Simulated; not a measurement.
# HfO2: Si on a Hf site

What does Si on a Hf site do to the electrons of HfO2? The defect is relaxed in a supercell and its densities are compared with the perfect crystal's.

Computed with an electronic-structure code (DFT PBE, scalar-relativistic, plane waves, PAW, unless a step's input says otherwise).

**1. Starting point**

It takes space group P2_1/c (No. 14, monoclinic). Conventional cell: a = 5.118 Å, b = 5.186 Å, c = 5.284 Å, α = 90.00°, β = 99.35°, γ = 90.00°. Hf (site symmetry 1) has 7 O at 2.03 to 2.25 Å as nearest neighbours. Around O (site symmetry 1) lie 4 Hf at 2.14 to 2.25 Å. O (site symmetry 1) is surrounded by 3 Hf at 2.03 to 2.12 Å.

As a file:

```
Hf O
1.0
     4.25934   -5.18570    5.21387
    -4.25934   -5.18570   -5.21387
     5.97666    5.18570   -5.21387
Hf O
16 32
Direct
  0.11790 0.87615 0.03375
  0.11790 0.37615 0.53375
  0.61790 0.37615 0.03375
  0.61790 0.87615 0.53375
  0.59240 0.58415 0.71625
  0.59240 0.08415 0.21625
  0.09240 0.08415 0.71625
  0.09240 0.58415 0.21625
  0.38210 0.12385 0.46625
  0.38210 0.62385 0.96625
  0.88210 0.62385 0.46625
  0.88210 0.12385 0.96625
  0.90760 0.41585 0.78375
  0.90760 0.91585 0.28375
  0.40760 0.91585 0.78375
  0.40760 0.41585 0.28375
  0.34530 0.88090 0.98430
  0.34530 0.38090 0.48430
  0.84530 0.38090 0.98430
  0.84530 0.88090 0.48430
  0.14660 0.86100 0.26570
  0.14660 0.36100 0.76570
  0.64660 0.36100 0.26570
  0.64660 0.86100 0.76570
  0.15470 0.11910 0.51570
  0.15470 0.61910 0.01570
  0.65470 0.61910 0.51570
  0.65470 0.11910 0.01570
  0.35340 0.13900 0.23430
  0.35340 0.63900 0.73430
  0.85340 0.63900 0.23430
  0.85340 0.13900 0.73430
  0.87130 0.66085 0.86375
  0.87130 0.16085 0.36375
  0.37130 0.16085 0.86375
  0.37130 0.66085 0.36375
  0.54710 0.50755 0.88625
  0.54710 0.00755 0.38625
  0.04710 0.00755 0.88625
  0.04710 0.50755 0.38625
  0.62870 0.33915 0.63625
  0.62870 0.83915 0.13625
  0.12870 0.83915 0.63625
  0.12870 0.33915 0.13625
  0.95290 0.49245 0.61375
  0.95290 0.99245 0.11375
  0.45290 0.99245 0.61375
  0.45290 0.49245 0.11375
```

The runs take a perfect supercell of 48 atoms; the defect goes to fractional position (0.118, 0.876, 0.034).

**2. The perfect supercell**

input.yaml

```yaml
crystal:
  lattice:
    - [4.259337, -5.1857, 5.213867]
    - [-4.259337, -5.1857, -5.213867]
    - [5.976663, 5.1857, -5.213867]
  atoms:
    - { symbol: Hf, position: [0.1179, 0.87615, 0.03375] }
    - { symbol: Hf, position: [0.1179, 0.37615, 0.53375] }
    - { symbol: Hf, position: [0.6179, 0.37615, 0.03375] }
    - { symbol: Hf, position: [0.6179, 0.87615, 0.53375] }
    - { symbol: Hf, position: [0.5924, 0.58415, 0.71625] }
    - { symbol: Hf, position: [0.5924, 0.08415, 0.21625] }
    - { symbol: Hf, position: [0.0924, 0.08415, 0.71625] }
    - { symbol: Hf, position: [0.0924, 0.58415, 0.21625] }
    - { symbol: Hf, position: [0.3821, 0.12385, 0.46625] }
    - { symbol: Hf, position: [0.3821, 0.62385, 0.96625] }
    - { symbol: Hf, position: [0.8821, 0.62385, 0.46625] }
    - { symbol: Hf, position: [0.8821, 0.12385, 0.96625] }
    - { symbol: Hf, position: [0.9076, 0.41585, 0.78375] }
    - { symbol: Hf, position: [0.9076, 0.91585, 0.28375] }
    - { symbol: Hf, position: [0.4076, 0.91585, 0.78375] }
    - { symbol: Hf, position: [0.4076, 0.41585, 0.28375] }
    - { symbol: O, position: [0.3453, 0.8809, 0.9843] }
    - { symbol: O, position: [0.3453, 0.3809, 0.4843] }
    - { symbol: O, position: [0.8453, 0.3809, 0.9843] }
    - { symbol: O, position: [0.8453, 0.8809, 0.4843] }
    - { symbol: O, position: [0.1466, 0.861, 0.2657] }
    - { symbol: O, position: [0.1466, 0.361, 0.7657] }
    - { symbol: O, position: [0.6466, 0.361, 0.2657] }
    - { symbol: O, position: [0.6466, 0.861, 0.7657] }
    - { symbol: O, position: [0.1547, 0.1191, 0.5157] }
    - { symbol: O, position: [0.1547, 0.6191, 0.0157] }
    - { symbol: O, position: [0.6547, 0.6191, 0.5157] }
    - { symbol: O, position: [0.6547, 0.1191, 0.0157] }
    - { symbol: O, position: [0.3534, 0.139, 0.2343] }
    - { symbol: O, position: [0.3534, 0.639, 0.7343] }
    - { symbol: O, position: [0.8534, 0.639, 0.2343] }
    - { symbol: O, position: [0.8534, 0.139, 0.7343] }
    - { symbol: O, position: [0.8713, 0.66085, 0.86375] }
    - { symbol: O, position: [0.8713, 0.16085, 0.36375] }
    - { symbol: O, position: [0.3713, 0.16085, 0.86375] }
    - { symbol: O, position: [0.3713, 0.66085, 0.36375] }
    - { symbol: O, position: [0.5471, 0.50755, 0.88625] }
    - { symbol: O, position: [0.5471, 0.00755, 0.38625] }
    - { symbol: O, position: [0.0471, 0.00755, 0.88625] }
    - { symbol: O, position: [0.0471, 0.50755, 0.38625] }
    - { symbol: O, position: [0.6287, 0.33915, 0.63625] }
    - { symbol: O, position: [0.6287, 0.83915, 0.13625] }
    - { symbol: O, position: [0.1287, 0.83915, 0.63625] }
    - { symbol: O, position: [0.1287, 0.33915, 0.13625] }
    - { symbol: O, position: [0.9529, 0.49245, 0.61375] }
    - { symbol: O, position: [0.9529, 0.99245, 0.11375] }
    - { symbol: O, position: [0.4529, 0.99245, 0.61375] }
    - { symbol: O, position: [0.4529, 0.49245, 0.11375] }
basis:
  ecutwfc: 420
  fft_grid_basis: typed
kpoints:
  mp_grid: { grid: [2, 2, 2] }
hamiltonian:
  xc: pbe
  pseudopotentials: { kind: paw }
scf:
  occupations: { method: gaussian, width: 0.05 }
output:
  forces: true
  stress: false
  eigenvalues: true
  bader: false
  write_density: true
  volumetric_format: npy
```

Run with:

```sh
dft run input.yaml --threads 4 --pin off --max-ram 10240MiB --backend cpu --events-out ev --progress --plain --runs-dir out
```

Standard output, cut to the lines that bear on the results:

```text
Warning: RAYON_NUM_THREADS=4 ignored (pool sized by the plan → 4); use --threads N
[...]
Pseudopotentials: kind: paw
Pseudopotential: Hf, paw, valence charge 26, recommended cutoff 420 eV (normal), Hf.paw
Pseudopotential: O, paw, valence charge 6, recommended cutoff 420 eV (normal), O.paw
Functional definition: PBE
[...]
Crystal: 48 atoms, lattice volume = 553.513 Å³
Basis set: ecut = 420 eV, 10821 PW (Γ), exchange–correlation on 120×120×128 points (8 copies of the dense FFT grid, shifted against one another)
Bands: 365, of which v1, the nominal top of the filled ones, is band 304 counted from 1 (303 counted from 0)
Symmetry: 16 space group operations
Space group: P21/c (ITA 14), of the structure as read, at distance tolerance 8.2e-5 Å
[...]
SCF iter   9: F=-269786.525587 eV  HF=-269786.525587 eV  |F-HF|=6.00e-9  |Δ(HF+E_count)|=   1.89e-8  Δρ=9.21e-7  dr2=6.67e-9  ethr=1.64e-11  ⟨swp⟩=5.0  Hψ=7388  notcnv=0
[...]
SCF converged after 9 iterations
Free energy (F): -269786.525587 eV
[...]
E sigma→0 (E₀):  -269786.525587 eV
Fermi energy:    16.198265 eV
[...]
--- Forces (eV/Å), atoms counted from 1 ---
  atom   1  Hf     0.20656449    -0.00516085     0.09170652
  atom   2  Hf     0.20656449    -0.00516085     0.09170652
  atom   3  Hf     0.20656449    -0.00516085     0.09170652
  atom   4  Hf     0.20656449    -0.00516085     0.09170652
  atom   5  Hf    -0.20656449    -0.00516085    -0.09170652
  atom   6  Hf    -0.20656449    -0.00516085    -0.09170652
  atom   7  Hf    -0.20656449    -0.00516085    -0.09170652
  atom   8  Hf    -0.20656449    -0.00516085    -0.09170652
[...]
--- Band table (eV; the first three rows and the last of 6) ---
[...]
```

It took 11 s on 4 threads of AMD EPYC 9R45 (Zen 5), shared host; peak memory 3.9 GiB.

**3. Relaxing the defect cell**


Changes to input.yaml since step 2:

```diff
@@ -6,3 +6,3 @@
   atoms:
-    - { symbol: Hf, position: [0.1179, 0.87615, 0.03375] }
+    - { symbol: Si, position: [0.1119291157, 0.8803116586, 0.0302234635], spin: 0.5 }
     - { symbol: Hf, position: [0.1179, 0.37615, 0.53375] }
@@ -22,3 +22,3 @@
     - { symbol: Hf, position: [0.4076, 0.41585, 0.28375] }
-    - { symbol: O, position: [0.3453, 0.8809, 0.9843] }
+    - { symbol: O, position: [0.3434380785, 0.886094204, 0.9855259795], spin: 0.5 }
     - { symbol: O, position: [0.3453, 0.3809, 0.4843] }
@@ -26,3 +26,3 @@
     - { symbol: O, position: [0.8453, 0.8809, 0.4843] }
-    - { symbol: O, position: [0.1466, 0.861, 0.2657] }
+    - { symbol: O, position: [0.1463920329, 0.8665885446, 0.2634139564], spin: 0.5 }
     - { symbol: O, position: [0.1466, 0.361, 0.7657] }
@@ -31,6 +31,6 @@
     - { symbol: O, position: [0.1547, 0.1191, 0.5157] }
-    - { symbol: O, position: [0.1547, 0.6191, 0.0157] }
+    - { symbol: O, position: [0.1633968314, 0.625574565, 0.0267645037] }
     - { symbol: O, position: [0.6547, 0.6191, 0.5157] }
     - { symbol: O, position: [0.6547, 0.1191, 0.0157] }
-    - { symbol: O, position: [0.3534, 0.139, 0.2343] }
+    - { symbol: O, position: [0.3518645157, 0.1354728374, 0.2369057783] }
     - { symbol: O, position: [0.3534, 0.639, 0.7343] }
@@ -38,3 +38,3 @@
     - { symbol: O, position: [0.8534, 0.139, 0.7343] }
-    - { symbol: O, position: [0.8713, 0.66085, 0.86375] }
+    - { symbol: O, position: [0.8688894834, 0.652271004, 0.8570938365], spin: 0.5 }
     - { symbol: O, position: [0.8713, 0.16085, 0.36375] }
@@ -44,3 +44,3 @@
     - { symbol: O, position: [0.5471, 0.00755, 0.38625] }
-    - { symbol: O, position: [0.0471, 0.00755, 0.88625] }
+    - { symbol: O, position: [0.0428744222, 0.0063094407, 0.8774247184], spin: 0.5 }
     - { symbol: O, position: [0.0471, 0.50755, 0.38625] }
@@ -51,5 +51,7 @@
     - { symbol: O, position: [0.9529, 0.49245, 0.61375] }
-    - { symbol: O, position: [0.9529, 0.99245, 0.11375] }
+    - { symbol: O, position: [0.9535616308, 0.9917704593, 0.1144005623], spin: 0.5 }
     - { symbol: O, position: [0.4529, 0.99245, 0.61375] }
     - { symbol: O, position: [0.4529, 0.49245, 0.11375] }
+magnetization:
+  spin_polarized: true
 basis:
@@ -67,5 +69,10 @@
   stress: false
-  eigenvalues: true
+  eigenvalues: false
   bader: false
-  write_density: true
+  write_density: false
   volumetric_format: npy
+  populations: true
+relax:
+  adjacent_minimum: "off"
+  max_steps: 25
+  f_tol: 0.05
```

Run with:

```sh
dft run input.yaml --threads 4 --pin off --max-ram 10240MiB --backend cpu --events-out ev --progress --plain --runs-dir out
```

Standard output:

```text
settings of this run that can trade accuracy for cost: output.eigenvalues: false. Do not mix this run's numbers with those of runs without the same settings; the input reference describes each key
Warning: RAYON_NUM_THREADS=4 ignored (pool sized by the plan → 4); use --threads N
Engine: dft, x86_64-unknown-linux-gnu
[... 1 set-up line as earlier in the session ...]
Pseudopotential: Si, paw, valence charge 4, recommended cutoff 420 eV (normal), Si.paw
[... 3 set-up lines as earlier in the session ...]
  parameter kappa = 0.804
  parameter beta = 0.06672455060314922
  exchange = pbe_x(kappa = kappa, mu = beta*pi^2/3)
  correlation = pbe_c(beta = beta)
Crystal: 48 atoms, lattice volume = 553.513 Å³
Basis set: ecut = 420 eV, 10821 PW (Γ), exchange–correlation on 120×120×128 points (8 copies of the dense FFT grid, shifted against one another)
Bands: 354, of which v1, the nominal top of the filled ones, is band 293 counted from 1 (292 counted from 0)
Symmetry: 1 space group operations
Space group: P1 (ITA 1), of the structure as read, at distance tolerance 8.2e-5 Å
Magnetic group: BNS 1.1 (UNI 1), of the structure as read, at distance tolerance 8.2e-5 Å
k-points: 8
Non-local potential: Si, projectors of the file, l = 0: 2, l = 1: 2, l = 2: 2
Non-local potential: Hf, projectors of the file, l = 0: 3, l = 1: 2, l = 2: 2, l = 3: 3
Non-local potential: O, projectors of the file, l = 0: 2, l = 1: 2, l = 2: 1
PAW form: soft (Blöchl's): semilocal exchange-correlation on the pseudo side does not see the compensation charge
PAW one-centre angular grid: Si, 110 points (default); XC on 64 Gauss nodes
PAW one-centre angular grid: Hf, 590 points (default); XC on 64 Gauss nodes
PAW one-centre angular grid: O, 110 points (default); XC on 64 Gauss nodes
Initial density: superposition of atomic densities (chi_scale 0.1, normalization cell, long waves kept (reshape's long-wave potential 0.33 eV rms))
Starting moments: Σ|m| = 3 μB on 6 of 48 sites
Initial wavefunctions: pseudopotential atomic-orbital guess
Functional: x = pbe(κ = 0.804, μ = 0.2195149727645171), c = pbe(β = 0.06672455060314922)
SCF iter   1: F=—  HF=-254709.464652 eV  |F-HF|=—  |Δ(HF+E_count)|=         —  Δρ=5.43e-2 (↑5.43e-2 ↓4.57e-2)  dr2=8.44e1  dr2_m=6.14e-1  M=0.000 μB ∫|m|=1.134 μB  β_m=0.30  ethr=3.10e-3  ⟨swp⟩=5.4  Hψ=17348  notcnv=0  defer=393
Mixer restart at iter 1: flushing history
preconditioner: auto → Resta (q_TF=auto, 2.754 Å⁻¹)  ε∞=4.9  [insulator: Δε(μ)=1.195 eV  Ē_g=18.779 eV  σ=0.050 eV  W_gap=1.00  n_scr=202 (ndim 8)  ℏωp=37.2 eV  f_vac=0.007  D(μ)=0.00/eV (n_scr^D=0)  ε∞_Penn≈4.9]
spin=Collinear: Resta preconditioning applied to the charge; magnetization (m = ρ↑ − ρ↓) channel mixes plain (no charge-response kernel on spin).
SCF iter   2: F=—  HF=-254693.143285 eV  |F-HF|=—  |Δ(HF+E_count)|=    1.63e1  Δρ=3.13e-2 (↑3.13e-2 ↓2.88e-2)  dr2=2.85e1  dr2_m=4.14e-1  M=0.000 μB ∫|m|=0.706 μB  β_m=0.46  ethr=3.10e-3  ⟨swp⟩=3.0  Hψ=11116  notcnv=0  defer=884
SCF iter   3: F=—  HF=-254692.263567 eV  |F-HF|=—  |Δ(HF+E_count)|=   8.80e-1  Δρ=1.45e-2 (↑1.26e-2 ↓1.45e-2)  dr2=4.08e0  dr2_m=9.33e-2  M=0.000 μB ∫|m|=0.273 μB  β_m=0.55  ethr=3.10e-3  ⟨swp⟩=3.0  Hψ=8226  notcnv=0  defer=870
SCF iter   4: F=—  HF=-254694.045429 eV  |F-HF|=—  |Δ(HF+E_count)|=    1.78e0  Δρ=5.19e-3 (↑5.19e-3 ↓4.96e-3)  dr2=4.90e-1  dr2_m=5.75e-3  M=0.000 μB ∫|m|=0.091 μB  β_m=0.61  ethr=6.97e-4  ⟨swp⟩=3.1  Hψ=11408  notcnv=0  defer=868
SCF iter   5: F=—  HF=-254694.161041 eV  |F-HF|=—  |Δ(HF+E_count)|=   1.16e-1  Δρ=2.24e-3 (↑2.18e-3 ↓2.24e-3)  dr2=1.21e-1  dr2_m=6.48e-4  M=0.000 μB ∫|m|=0.039 μB  β_m=0.76  ethr=8.36e-5  ⟨swp⟩=2.0  Hψ=9018  notcnv=0  defer=868
SCF iter   6: F=—  HF=-254694.198940 eV  |F-HF|=—  |Δ(HF+E_count)|=         —  Δρ=6.66e-4 (↑6.66e-4 ↓6.60e-4)  dr2=8.79e-3  dr2_m=2.83e-6  M=0.000 μB ∫|m|=0.003 μB  β_m=0.76  ethr=2.07e-5  ⟨swp⟩=2.0  Hψ=10428  notcnv=0  defer=868
[... 111 lines left out ...]
    - { symbol: O, position: [0.8391903035092924, 0.3762609561793229, 0.9848097349396926] }
    - { symbol: O, position: [0.8443838270492636, 0.882716519382832, 0.48247541380740944] }
    - { symbol: O, position: [0.14690601809433154, 0.8555991441272093, 0.22119680061372893] }
    - { symbol: O, position: [0.14832997888071658, 0.35105932817854746, 0.7501792322154269] }
    - { symbol: O, position: [0.6516163204591994, 0.3628086740777699, 0.2657328431405822] }
    - { symbol: O, position: [0.6504010642714255, 0.8636784419121493, 0.7653458432511554] }
    - { symbol: O, position: [0.14948938662264408, 0.1027615329224023, 0.49930424849061844] }
    - { symbol: O, position: [0.1505264713482877, 0.561829697853032, 0.00896410530485195] }
    - { symbol: O, position: [0.6580508952980795, 0.6206382270804496, 0.5192499237877004] }
    - { symbol: O, position: [0.6436115811962833, 0.1077181963246413, 0.012235275447932459] }
    - { symbol: O, position: [0.35869385343492866, 0.15481740842426295, 0.24435393424165328] }
    - { symbol: O, position: [0.35628086503896655, 0.6491191967137453, 0.7440041268329096] }
    - { symbol: O, position: [0.8598916619066602, 0.6467895017918677, 0.2353135249631906] }
    - { symbol: O, position: [0.8624982408372823, 0.13940675089240748, 0.7426505824450218] }
    - { symbol: O, position: [0.9036588249161221, 0.6800237546763972, 0.8787556889527104] }
    - { symbol: O, position: [0.865577877590936, 0.15963263700453423, 0.3487921925672336] }
    - { symbol: O, position: [0.36822468907648276, 0.1621261460271116, 0.8601147222670795] }
    - { symbol: O, position: [0.3705764723802718, 0.6679745666298817, 0.36089275272504395] }
    - { symbol: O, position: [0.5578613618003136, 0.5162086004390183, 0.8967945902070404] }
    - { symbol: O, position: [0.5639509280207793, 0.022630763942077414, 0.40114263770106606] }
    - { symbol: O, position: [0.05973819090492366, 0.006009354247125287, 0.9027577610513374] }
    - { symbol: O, position: [0.05605867514215725, 0.5168377743623723, 0.3912764598417738] }
    - { symbol: O, position: [0.6363032083079511, 0.3470366406054932, 0.650106448671213] }
    - { symbol: O, position: [0.619515128446472, 0.8411944888168266, 0.1325499646870033] }
    - { symbol: O, position: [0.12964103023350887, 0.8388599579899572, 0.6421263112594566] }
    - { symbol: O, position: [0.12942771692096167, 0.3349598876714811, 0.15213497497991035] }
    - { symbol: O, position: [0.9485376283297338, 0.4888780287757807, 0.6068744786954292] }
    - { symbol: O, position: [0.9518217544783093, 0.9812059566328586, 0.09848601019982506] }
    - { symbol: O, position: [0.44513783002431173, 0.9895450425973841, 0.6068625791414277] }
    - { symbol: O, position: [0.45474685492555283, 0.49460864944583777, 0.11499918560091808] }
--- Löwdin populations: 48 sites ---
  site symbol       q [e]    m [muB]
     0     Si      2.4186     0.0000
     1     Hf     24.5729     0.0000
     2     Hf     24.5846     0.0000
     3     Hf     24.5867    -0.0000
     4     Hf     24.5459     0.0000
     5     Hf     24.5728    -0.0000
     6     Hf     24.5641     0.0000
     7     Hf     24.5667    -0.0000
     8     Hf     24.5618    -0.0000
     9     Hf     24.5790    -0.0000
    10     Hf     24.5782    -0.0000
    11     Hf     24.5692    -0.0000
    12     Hf     24.5793     0.0000
    13     Hf     24.5463    -0.0000
    14     Hf     24.5829     0.0000
    15     Hf     24.5878    -0.0000
    16      O      6.7246    -0.0000
    17      O      6.6788     0.0000
    18      O      6.6798     0.0000
    19      O      6.6907     0.0000
    20      O      6.7248     0.0000
    21      O      6.6809     0.0000
    22      O      6.6832    -0.0000
    23      O      6.6837     0.0000
    24      O      6.6912     0.0000
    25      O      6.6300    -0.0000
    26      O      6.6922    -0.0000
    27      O      6.6882     0.0000
    28      O      6.6613     0.0000
    29      O      6.6924     0.0000
    30      O      6.6858    -0.0000
    31      O      6.6766     0.0000
    32      O      6.7271    -0.0000
    33      O      6.6524    -0.0000
    34      O      6.6381     0.0000
    35      O      6.6410    -0.0000
    36      O      6.6453     0.0000
    37      O      6.6311     0.0000
    38      O      6.6948    -0.0000
    39      O      6.6537    -0.0000
    40      O      6.6503     0.0000
    41      O      6.6484     0.0000
    42      O      6.6260     0.0000
    43      O      6.6375    -0.0000
    44      O      6.6332     0.0000
    45      O      6.6682     0.0000
    46      O      6.6362     0.0000
    47      O      6.6404    -0.0000
  spilling = 0.002757 (of n_electrons = 586.000000)
settings of this run that can trade accuracy for cost: output.eigenvalues: false. Do not mix this run's numbers with those of runs without the same settings; the input reference describes each key
```

It took 3.3 min on 4 threads of AMD EPYC 9R45 (Zen 5), shared host; peak memory 5 GiB.

```tsv
step	energy from step 1 (eV)	largest force component (eV/Å)
1	0.000	3.359
2	-1.303	2.200
3	-2.068	0.977
4	-2.437	1.314
5	-2.627	0.255
6	-2.654	0.243
7	-2.666	0.039
8	-2.666	0.039
```

[end of part 1 of 4]
